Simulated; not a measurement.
# GaBN (quartet): PBE, BLYP, r2SCAN, B97M-V, PBE0, B3LYP, wB97M-V, B2PLYP over vertical spin and charge gaps, def2-QZVPP

How well do these functionals follow the top wave-function level for GaBN (quartet) over vertical spin and charge gaps?

The runs use an electronic-structure code, Gaussian basis; def2-QZVPP, all electrons in the functionals, frozen cores in the correlation of double hybrids and RPA.

To be run: PBE, BLYP, r2SCAN, B97M-V, PBE0, B3LYP, wB97M-V, B2PLYP, at charge 0, quartet; charge 0, doublet; charge 0, sextet; charge 1, triplet; charge 1, quintet (not every functional at every point).

10 further runs of the same task are left out: 1 that didn't finish, 9 set aside as unsound or not needed.

## Step 1: The system

The geometry is a PBE0/def2-TZVP stationary point (not a proven minimum). No spin-orbit coupling is included. The filled d shell of Ga may be among the frozen orbitals whatever the setting's name suggests.

3 atoms, charge 0, spin multiplicity 4.

Atoms are counted from 1 here; the program's logs count them from 0.

Bond lengths: B1–N2 1.258 Å, N2–Ga3 1.792 Å. Angles: B1–N2–Ga3 180.0°.

No dispersion term is added; B97M-V, wB97M-V hold VV10 nonlocal correlation. B3LYP takes the VWN-RPA correlation.

The geometry shown and the zero of energy belong to the point charge 0, quartet. The yardstick, RCCSD(T), and other wave-function levels (R restricted, U unrestricted, valence and pair active spaces) come from earlier runs.

## Step 2: PBE, charge 0, quartet

The input, in.yaml:

```yaml
crystal:
  periodic: [false, false, false]
  atoms:
    - {symbol: B, position_ang: [0.000000, 0.000000, -1.435700]}
    - {symbol: N, position_ang: [0.000000, 0.000000, -0.178100]}
    - {symbol: Ga, position_ang: [0.000000, 0.000000, 1.613800]}
basis:
  gaussian: {orbitals: "def2-QZVPP.json"}
magnetization: {spin_polarized: true, initial_magnetization: 3}
hamiltonian: {xc: {name: PBE}}
output: {orbitals: {seedname: orbitals}}
```

Started as:

```sh
dft run in.yaml --threads 1 --pin off --events-out ev --progress --plain --max-ram 2393MiB
```

What it wrote, cut to the lines that bear on the results:

```text
Functional definition: PBE
  name "PBE"
  cite "Perdew, Burke & Ernzerhof, Phys. Rev. Lett. 77, 3865 (1996) doi:10.1103/PhysRevLett.77.3865"
  parent pbe
[...]
873 factors; their error is unknown
[...]
mean field -54530.77253742 eV, -2003.9689284651 hartree, gradient 2.6e-5 eV, S^2 3.767218; 8 other end points of the search recorded, 0 dependent functions left out
reference -54530.77257991 eV, -2003.9689300263 hartree; 23, 20 occupied and 180, 183 virtual orbitals, 873 factors
Total energy: -54530.77257991 eV, -2003.9689300263 hartree
```

Run time: 27 s. Hardware: 1 thread of Arm Neoverse V2, shared host; peak memory 0.48 GiB.

From the report: ⟨S²⟩ of the determinant 3.767 (pure quartet: 3.75).

## Step 3: PBE, charge 0, doublet

Edit in.yaml of step 2 so:

```diff
@@ -8,3 +8,3 @@
   gaussian: {orbitals: "def2-QZVPP.json"}
-magnetization: {spin_polarized: true, initial_magnetization: 3}
+magnetization: {spin_polarized: true, initial_magnetization: 1}
 hamiltonian: {xc: {name: PBE}}
```

Same command.

What it wrote, cut to the lines that bear on the results:

```text
Functional definition: PBE
  name "PBE"
  cite "Perdew, Burke & Ernzerhof, Phys. Rev. Lett. 77, 3865 (1996) doi:10.1103/PhysRevLett.77.3865"
  parent pbe
[...]
873 factors; their error is unknown
[...]
mean field -54534.06451323 eV, -2004.0899063446 hartree, gradient 3.8e-5 eV, S^2 0.759660; 1 other end points of the search recorded, 0 dependent functions left out
reference -54534.06455127 eV, -2004.0899077427 hartree; 22, 21 occupied and 181, 182 virtual orbitals, 873 factors
Total energy: -54534.06455127 eV, -2004.0899077427 hartree
```

Wall time 7.5 s (1 thread of Arm Neoverse V2, shared host); peak memory 0.25 GiB.

From the report: ⟨S²⟩ of the determinant 0.760 (pure doublet: 0.75).

From charge 0, quartet: -75.9 kcal/mol.

## Step 4: PBE, charge 0, sextet

Edit in.yaml of step 3 so:

```diff
@@ -8,3 +8,3 @@
   gaussian: {orbitals: "def2-QZVPP.json"}
-magnetization: {spin_polarized: true, initial_magnetization: 1}
+magnetization: {spin_polarized: true, initial_magnetization: 5}
 hamiltonian: {xc: {name: PBE}}
```

Same command.

What it wrote, cut to the lines that bear on the results:

```text
Functional definition: PBE
  name "PBE"
  cite "Perdew, Burke & Ernzerhof, Phys. Rev. Lett. 77, 3865 (1996) doi:10.1103/PhysRevLett.77.3865"
  parent pbe
[...]
873 factors; their error is unknown
[...]
mean field -54526.09713516 eV, -2003.7971106010 hartree, gradient 1.9e-5 eV, S^2 8.758127; 8 other end points of the search recorded, 0 dependent functions left out
reference -54526.09717842 eV, -2003.7971121908 hartree; 24, 19 occupied and 179, 184 virtual orbitals, 873 factors
Total energy: -54526.09717842 eV, -2003.7971121908 hartree
```

Run time: 21 s. Hardware: 1 thread of Arm Neoverse V2, shared host; peak memory 0.47 GiB.

From the report: ⟨S²⟩ of the determinant 8.758 (pure sextet: 8.75).

From charge 0, quartet: +107.8 kcal/mol.

## Step 5: PBE, charge 1, triplet

Edit in.yaml of step 4 so:

```diff
@@ -8,3 +8,4 @@
   gaussian: {orbitals: "def2-QZVPP.json"}
-magnetization: {spin_polarized: true, initial_magnetization: 5}
+total_charge: 1
+magnetization: {spin_polarized: true, initial_magnetization: 2}
 hamiltonian: {xc: {name: PBE}}
```

Launched as before.

What it wrote, cut to the lines that bear on the results:

```text
Functional definition: PBE
  name "PBE"
  cite "Perdew, Burke & Ernzerhof, Phys. Rev. Lett. 77, 3865 (1996) doi:10.1103/PhysRevLett.77.3865"
  parent pbe
[...]
873 factors; their error is unknown
[...]
mean field -54524.79578775 eV, -2003.7492869660 hartree, gradient 1.3e-5 eV, S^2 2.009752; 4 other end points of the search recorded, 0 dependent functions left out
reference -54524.79583413 eV, -2003.7492886701 hartree; 22, 20 occupied and 181, 183 virtual orbitals, 873 factors
Total energy: -54524.79583413 eV, -2003.7492886701 hartree
```

It took 12 s on 1 thread of Arm Neoverse V2, shared host; peak memory 0.41 GiB.

From the report: ⟨S²⟩ of the determinant 2.010 (pure triplet: 2.00).

From charge 0, quartet: +137.8 kcal/mol.

## Step 6: BLYP, charge 0, quartet

Edit in.yaml of step 5 so:

```diff
@@ -8,5 +8,3 @@
   gaussian: {orbitals: "def2-QZVPP.json"}
-total_charge: 1
-magnetization: {spin_polarized: true, initial_magnetization: 2}
-hamiltonian: {xc: {name: PBE}}
-output: {orbitals: {seedname: orbitals}}
+magnetization: {spin_polarized: true, initial_magnetization: 3}
+hamiltonian: {xc: {name: BLYP}}
```

The command is unchanged.

What it wrote, cut to the lines that bear on the results:

```text
Functional definition: BLYP
  name "BLYP"
  cite "Becke, Phys. Rev. A 38, 3098 (1988) doi:10.1103/PhysRevA.38.3098"
  cite "Lee, Yang & Parr, Phys. Rev. B 37, 785 (1988) doi:10.1103/PhysRevB.37.785"
[...]
873 factors; their error is unknown
[...]
mean field -54542.98534469 eV, -2004.4177408541 hartree, gradient 2.8e-5 eV, S^2 3.760199; 8 other end points of the search recorded, 0 dependent functions left out
reference -54542.98561162 eV, -2004.4177506637 hartree; 23, 20 occupied and 180, 183 virtual orbitals, 873 factors
Total energy: -54542.98561162 eV, -2004.4177506637 hartree
```

Wall time 30 s (1 thread of Arm Neoverse V2, shared host); peak memory 0.48 GiB.

From the report: ⟨S²⟩ of the determinant 3.760 (pure quartet: 3.75).

## Step 7: BLYP, charge 0, doublet

Edit in.yaml of step 6 so:

```diff
@@ -8,3 +8,3 @@
   gaussian: {orbitals: "def2-QZVPP.json"}
-magnetization: {spin_polarized: true, initial_magnetization: 3}
+magnetization: {spin_polarized: true, initial_magnetization: 1}
 hamiltonian: {xc: {name: BLYP}}
```

The command is unchanged.

What it wrote, cut to the lines that bear on the results:

```text
Functional definition: BLYP
  name "BLYP"
  cite "Becke, Phys. Rev. A 38, 3098 (1988) doi:10.1103/PhysRevA.38.3098"
  cite "Lee, Yang & Parr, Phys. Rev. B 37, 785 (1988) doi:10.1103/PhysRevB.37.785"
[...]
873 factors; their error is unknown
[...]
mean field -54546.53236440 eV, -2004.5480914240 hartree, gradient 1.1e-5 eV, S^2 0.755975; 1 other end points of the search recorded, 0 dependent functions left out
reference -54546.53263098 eV, -2004.5481012208 hartree; 22, 21 occupied and 181, 182 virtual orbitals, 873 factors
Total energy: -54546.53263098 eV, -2004.5481012208 hartree
```

Run time: 9 s. Hardware: 1 thread of Arm Neoverse V2, shared host; peak memory 0.25 GiB.

From the report: ⟨S²⟩ of the determinant 0.756 (pure doublet: 0.75).

From charge 0, quartet: -81.8 kcal/mol.

## Step 8: BLYP, charge 0, sextet

Edit in.yaml of step 7 so:

```diff
@@ -8,3 +8,3 @@
   gaussian: {orbitals: "def2-QZVPP.json"}
-magnetization: {spin_polarized: true, initial_magnetization: 1}
+magnetization: {spin_polarized: true, initial_magnetization: 5}
 hamiltonian: {xc: {name: BLYP}}
```

Launched as before.

What it wrote, cut to the lines that bear on the results:

```text
Functional definition: BLYP
  name "BLYP"
  cite "Becke, Phys. Rev. A 38, 3098 (1988) doi:10.1103/PhysRevA.38.3098"
  cite "Lee, Yang & Parr, Phys. Rev. B 37, 785 (1988) doi:10.1103/PhysRevB.37.785"
[...]
873 factors; their error is unknown
[...]
mean field -54538.14162458 eV, -2004.2397374230 hartree, gradient 5.9e-5 eV, S^2 8.754883; 8 other end points of the search recorded, 0 dependent functions left out
reference -54538.14189259 eV, -2004.2397472724 hartree; 24, 19 occupied and 179, 184 virtual orbitals, 873 factors
Total energy: -54538.14189259 eV, -2004.2397472724 hartree
```

Run time: 22 s. Hardware: 1 thread of Arm Neoverse V2, shared host; peak memory 0.48 GiB.

From the report: ⟨S²⟩ of the determinant 8.755 (pure sextet: 8.75).

From charge 0, quartet: +111.7 kcal/mol.

## Step 9: BLYP, charge 1, triplet

Edit in.yaml of step 8 so:

```diff
@@ -8,3 +8,4 @@
   gaussian: {orbitals: "def2-QZVPP.json"}
-magnetization: {spin_polarized: true, initial_magnetization: 5}
+total_charge: 1
+magnetization: {spin_polarized: true, initial_magnetization: 2}
 hamiltonian: {xc: {name: BLYP}}
```

The command is unchanged.

What it wrote, cut to the lines that bear on the results:

```text
Functional definition: BLYP
  name "BLYP"
  cite "Becke, Phys. Rev. A 38, 3098 (1988) doi:10.1103/PhysRevA.38.3098"
  cite "Lee, Yang & Parr, Phys. Rev. B 37, 785 (1988) doi:10.1103/PhysRevB.37.785"
[...]
873 factors; their error is unknown
[...]
mean field -54537.23847026 eV, -2004.2065471141 hartree, gradient 1.9e-5 eV, S^2 2.005826; 4 other end points of the search recorded, 0 dependent functions left out
reference -54537.23876366 eV, -2004.2065578962 hartree; 22, 20 occupied and 181, 183 virtual orbitals, 873 factors
Total energy: -54537.23876366 eV, -2004.2065578962 hartree
```

Run time: 14 s. Hardware: 1 thread of Arm Neoverse V2, shared host; peak memory 0.41 GiB.

From the report: ⟨S²⟩ of the determinant 2.006 (pure triplet: 2.00).

From charge 0, quartet: +132.5 kcal/mol.

## Step 10: r2SCAN, charge 0, quartet

Edit in.yaml of step 9 so:

```diff
@@ -8,4 +8,3 @@
   gaussian: {orbitals: "def2-QZVPP.json"}
-total_charge: 1
-magnetization: {spin_polarized: true, initial_magnetization: 2}
-hamiltonian: {xc: {name: BLYP}}
+magnetization: {spin_polarized: true, initial_magnetization: 3}
+hamiltonian: {xc: {name: r2SCAN}}
```

Same command.

What it wrote, cut to the lines that bear on the results:

```text
Functional definition: r2SCAN
  name "r2SCAN"
  cite "Furness, Kaplan, Ning, Perdew & Sun, J. Phys. Chem. Lett. 11, 8208 (2020) doi:10.1021/acs.jpclett.0c02405"
  cite "Furness, Kaplan, Ning, Perdew & Sun, J. Phys. Chem. Lett. 11, 9248 (2020) doi:10.1021/acs.jpclett.0c03077"
  parent r2scan
[...]
873 factors; their error is unknown
[...]
mean field -54540.03953422 eV, -2004.3094843161 hartree, gradient 8.1e-5 eV, S^2 3.782849; 7 other end points of the search recorded, 0 dependent functions left out
reference -54540.03955514 eV, -2004.3094850847 hartree; 23, 20 occupied and 180, 183 virtual orbitals, 873 factors
Total energy: -54540.03955514 eV, -2004.3094850847 hartree
```

Wall time 43 s (1 thread of Arm Neoverse V2, shared host); peak memory 0.51 GiB.

From the report: ⟨S²⟩ of the determinant 3.783 (pure quartet: 3.75).

## Step 11: r2SCAN, charge 0, doublet

Edit in.yaml of step 10 so:

```diff
@@ -8,3 +8,3 @@
   gaussian: {orbitals: "def2-QZVPP.json"}
-magnetization: {spin_polarized: true, initial_magnetization: 3}
+magnetization: {spin_polarized: true, initial_magnetization: 1}
 hamiltonian: {xc: {name: r2SCAN}}
```

Launched as before.

What it wrote, cut to the lines that bear on the results:

```text
Functional definition: r2SCAN
  name "r2SCAN"
  cite "Furness, Kaplan, Ning, Perdew & Sun, J. Phys. Chem. Lett. 11, 8208 (2020) doi:10.1021/acs.jpclett.0c02405"
  cite "Furness, Kaplan, Ning, Perdew & Sun, J. Phys. Chem. Lett. 11, 9248 (2020) doi:10.1021/acs.jpclett.0c03077"
  parent r2scan
[...]
873 factors; their error is unknown
[...]
mean field -54543.08717565 eV, -2004.4214830728 hartree, gradient 4.2e-5 eV, S^2 0.767702; 0 other end points of the search recorded, 0 dependent functions left out
reference -54543.08719374 eV, -2004.4214837376 hartree; 22, 21 occupied and 181, 182 virtual orbitals, 873 factors
Total energy: -54543.08719374 eV, -2004.4214837376 hartree
```

Run time: 12 s. Hardware: 1 thread of Arm Neoverse V2, shared host; peak memory 0.43 GiB.

From the report: ⟨S²⟩ of the determinant 0.768 (pure doublet: 0.75).

From charge 0, quartet: -70.3 kcal/mol.

## Step 12: r2SCAN, charge 0, sextet

Edit in.yaml of step 11 so:

```diff
@@ -8,3 +8,3 @@
   gaussian: {orbitals: "def2-QZVPP.json"}
-magnetization: {spin_polarized: true, initial_magnetization: 1}
+magnetization: {spin_polarized: true, initial_magnetization: 5}
 hamiltonian: {xc: {name: r2SCAN}}
```

Launched as before.

What it wrote, cut to the lines that bear on the results:

```text
Functional definition: r2SCAN
  name "r2SCAN"
  cite "Furness, Kaplan, Ning, Perdew & Sun, J. Phys. Chem. Lett. 11, 8208 (2020) doi:10.1021/acs.jpclett.0c02405"
  cite "Furness, Kaplan, Ning, Perdew & Sun, J. Phys. Chem. Lett. 11, 9248 (2020) doi:10.1021/acs.jpclett.0c03077"
  parent r2scan
[...]
873 factors; their error is unknown
[...]
mean field -54535.63772808 eV, -2004.1477209240 hartree, gradient 2.7e-5 eV, S^2 8.766429; 5 other end points of the search recorded, 0 dependent functions left out
reference -54535.63774844 eV, -2004.1477216723 hartree; 24, 19 occupied and 179, 184 virtual orbitals, 873 factors
Total energy: -54535.63774844 eV, -2004.1477216723 hartree
```

Wall time 34 s (1 thread of Arm Neoverse V2, shared host); peak memory 0.51 GiB.

From the report: ⟨S²⟩ of the determinant 8.766 (pure sextet: 8.75).

From charge 0, quartet: +101.5 kcal/mol.

## Step 13: r2SCAN, charge 1, triplet

Edit in.yaml of step 12 so:

```diff
@@ -8,3 +8,4 @@
   gaussian: {orbitals: "def2-QZVPP.json"}
-magnetization: {spin_polarized: true, initial_magnetization: 5}
+total_charge: 1
+magnetization: {spin_polarized: true, initial_magnetization: 2}
 hamiltonian: {xc: {name: r2SCAN}}
```

The command is unchanged.

What it wrote, cut to the lines that bear on the results:

```text
Functional definition: r2SCAN
  name "r2SCAN"
  cite "Furness, Kaplan, Ning, Perdew & Sun, J. Phys. Chem. Lett. 11, 8208 (2020) doi:10.1021/acs.jpclett.0c02405"
  cite "Furness, Kaplan, Ning, Perdew & Sun, J. Phys. Chem. Lett. 11, 9248 (2020) doi:10.1021/acs.jpclett.0c03077"
  parent r2scan
[...]
873 factors; their error is unknown
[...]
mean field -54533.93611064 eV, -2004.0851876364 hartree, gradient 4.3e-5 eV, S^2 2.016852; 4 other end points of the search recorded, 0 dependent functions left out
reference -54533.93612694 eV, -2004.0851882354 hartree; 22, 20 occupied and 181, 183 virtual orbitals, 873 factors
Total energy: -54533.93612694 eV, -2004.0851882354 hartree
```

Wall time 26 s (1 thread of Arm Neoverse V2, shared host); peak memory 0.46 GiB.

From the report: ⟨S²⟩ of the determinant 2.017 (pure triplet: 2.00).

From charge 0, quartet: +140.7 kcal/mol.

(Part 1 of 3 ends here.)
